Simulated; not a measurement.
**GaAg3S2: a trial structure relaxed**

Where does this trial cell of GaAg3S2 go when cell and atoms are let free?

Computed with an electronic-structure code (DFT PBE, scalar-relativistic, plane waves, PAW, unless a step's input says otherwise).

## 1. The system as given

The structure is hexagonal, space group P-6m2 (No. 187). The conventional cell has a = 4.162 Å, b = 4.162 Å, c = 8.337 Å, α = 90.00°, β = 90.00°, γ = 120.00°. Ga (site symmetry -6m2) is surrounded by 3 Ag at 2.40 Å and 6 S at 3.11 Å. Around Ag (site symmetry -6m2) lie 3 Ag at 2.40 Å and 6 S at 3.25 Å. Ag (site symmetry -6m2) is surrounded by 3 Ga at 2.40 Å and 6 S at 3.11 Å. Around S (site symmetry 3m) lie 9 Ag at 3.11 to 3.25 Å and 3 Ga at 3.11 Å.

Structure file:

```cif
data_structure
_symmetry_space_group_name_H-M 'P 1'
_symmetry_Int_Tables_number 1
_cell_length_a 4.1623
_cell_length_b 4.1623
_cell_length_c 8.3365
_cell_angle_alpha 90.000
_cell_angle_beta 90.000
_cell_angle_gamma 120.000
_cell_volume 125.08
loop_
_atom_site_label
_atom_site_type_symbol
_atom_site_fract_x
_atom_site_fract_y
_atom_site_fract_z
_atom_site_occupancy
Ga1 Ga 0.00000 0.00000 0.00000 1
Ag1 Ag 0.00000 0.00000 0.50000 1
Ag2 Ag 0.33333 0.66667 0.00000 1
Ag3 Ag 0.33333 0.66667 0.50000 1
S1 S 0.66667 0.33333 0.23765 1
S2 S 0.66667 0.33333 0.76235 1
```

A structure generator made this guess: species swapped into a database cell of Ce2CoSi3 (P-6m2, No. 187), with S on the Ce sites, Ga on the Co sites and Ag on the Si sites. Its size is a rough estimate.

## 2. Probe: one point on a coarse mesh

input.yaml

```yaml
crystal:
  lattice:
    - [4.16233055, 0.0, 0.0]
    - [-2.08116527, 3.60468399, 0.0]
    - [0.0, 0.0, 8.33653611]
  atoms:
    - { symbol: Ga, position: [0.0, 0.0, 0.0] }
    - { symbol: Ag, position: [0.0, 0.0, 0.5] }
    - { symbol: Ag, position: [0.33333333, 0.66666667, 0.0] }
    - { symbol: Ag, position: [0.33333333, 0.66666667, 0.5] }
    - { symbol: S, position: [0.66666667, 0.33333333, 0.23765101] }
    - { symbol: S, position: [0.66666667, 0.33333333, 0.76234899] }
basis:
  ecutwfc: 420
kpoints:
  mp_grid: { grid: [6, 6, 2] }
hamiltonian:
  xc: pbe
scf:
  occupations: { method: gaussian, width: 0.1 }
  lower_state_search: "off"
output:
  forces: true
  stress: true
  eigenvalues: true
```

On the command line:

```sh
$ dft run input.yaml --threads 1 --pin off --max-ram 2560MiB --backend cpu --events-out ev --progress --plain --runs-dir out
```

The program printed, shortened:

```text
[...]
SCF converged after 7 iterations
Free energy (F): -28355.136004 eV
[...]
E sigma→0 (E₀):  -28355.128574 eV
Entropy (-TS):   -0.014861 eV (-2.477 meV/atom)
Fermi energy:    9.533115 eV
[...]
--- Forces (eV/Å), atoms counted from 1 ---
  atom   1  Ga     0.00000000    -0.00000000    -0.00000000
  atom   2  Ag     0.00000000    -0.00000000     0.00000000
  atom   3  Ag     0.00000000     0.00000000    -0.00000000
  atom   4  Ag    -0.00000000     0.00000000    -0.00000000
  atom   5  S     -0.00000000     0.00000000     0.34559035
  atom   6  S     -0.00000000     0.00000000    -0.34559035
[...]
--- Stress (GPa, compression-positive) ---
       13.417269       0.000000       0.000000
        0.000000      13.417269       0.000000
        0.000000       0.000000      -9.749939
  P = ⅓ Tr σ = 5.6949 GPa (56.949 kbar)
--- Band table (eV; the first three rows and the last of 14) ---
[...]
```

Wall time 7.4 s (1 thread of AMD EPYC 7R13 (Zen 3), shared host); peak memory 0.43 GiB.

From the probe: pressure 5.7 GPa, largest force 0.35 eV/Å, gap on this mesh none (metal). A cheap, loose relaxation comes first.

## 3. Spin check on a coarse mesh

input.yaml, as its differences from that of step 2:

```diff
@@ -7,5 +7,5 @@
     - { symbol: Ga, position: [0.0, 0.0, 0.0] }
-    - { symbol: Ag, position: [0.0, 0.0, 0.5] }
-    - { symbol: Ag, position: [0.33333333, 0.66666667, 0.0] }
-    - { symbol: Ag, position: [0.33333333, 0.66666667, 0.5] }
+    - { symbol: Ag, position: [0.0, 0.0, 0.5], spin: 1.0 }
+    - { symbol: Ag, position: [0.33333333, 0.66666667, 0.0], spin: 1.0 }
+    - { symbol: Ag, position: [0.33333333, 0.66666667, 0.5], spin: 1.0 }
     - { symbol: S, position: [0.66666667, 0.33333333, 0.23765101] }
@@ -25 +25,4 @@
   eigenvalues: true
+  populations: true
+magnetization:
+  spin_polarized: true
```

On the command line:

```sh
$ dft run input.yaml --threads 1 --pin off --max-ram 2560MiB --backend cpu --events-out ev --progress --plain --runs-dir out
```

The program printed, shortened:

```text
[...]
SCF converged after 16 iterations
Magnetization: -0.0000 μB (41.0000 up, 41.0000 down)
Absolute magnetization: 0.0000 μB (∫|ρ↑−ρ↓|, with the PAW one-centre terms)
Spin contamination: 0.0000 ħ² per cell (⟨S²⟩ above its minimum at these occupations)
[...]
        0.000000      -0.000000      -9.750005
  P = ⅓ Tr σ = 5.6948 GPa (56.948 kbar)
--- Band table (eV; the first three rows and the last of 28) ---
[...]
--- Löwdin populations: 6 sites ---
  site symbol       q [e]    m [muB]
     0     Ga     13.2470    -0.0000
     1     Ag     18.6042    -0.0000
     2     Ag     18.2753    -0.0000
     3     Ag     18.6124    -0.0000
     4      S      6.4773    -0.0000
     5      S      6.4773    -0.0000
  spilling = 0.003738 (of n_electrons = 82.000000)
```

Wall time 25 s (1 thread of AMD EPYC 7R13 (Zen 3), shared host); peak memory 0.48 GiB.

Per atom:

```tsv
atom	Löwdin electrons
Ga1	13.25
Ag2	18.60
Ag3	18.28
Ag4	18.61
S5	6.48
S6	6.48
```

The Löwdin counts miss 0.31 of the 82 electrons, which the atomic orbitals do not span, so they are no charges.

The same cell is solved with trial moments on Ag. The largest site moment that stays is 0.00 μB and the cell's total 0.00 μB. The workflow keeps spin only above 0.25 μB on a site, so the next run goes without spin.

[end of part 1 of 3]
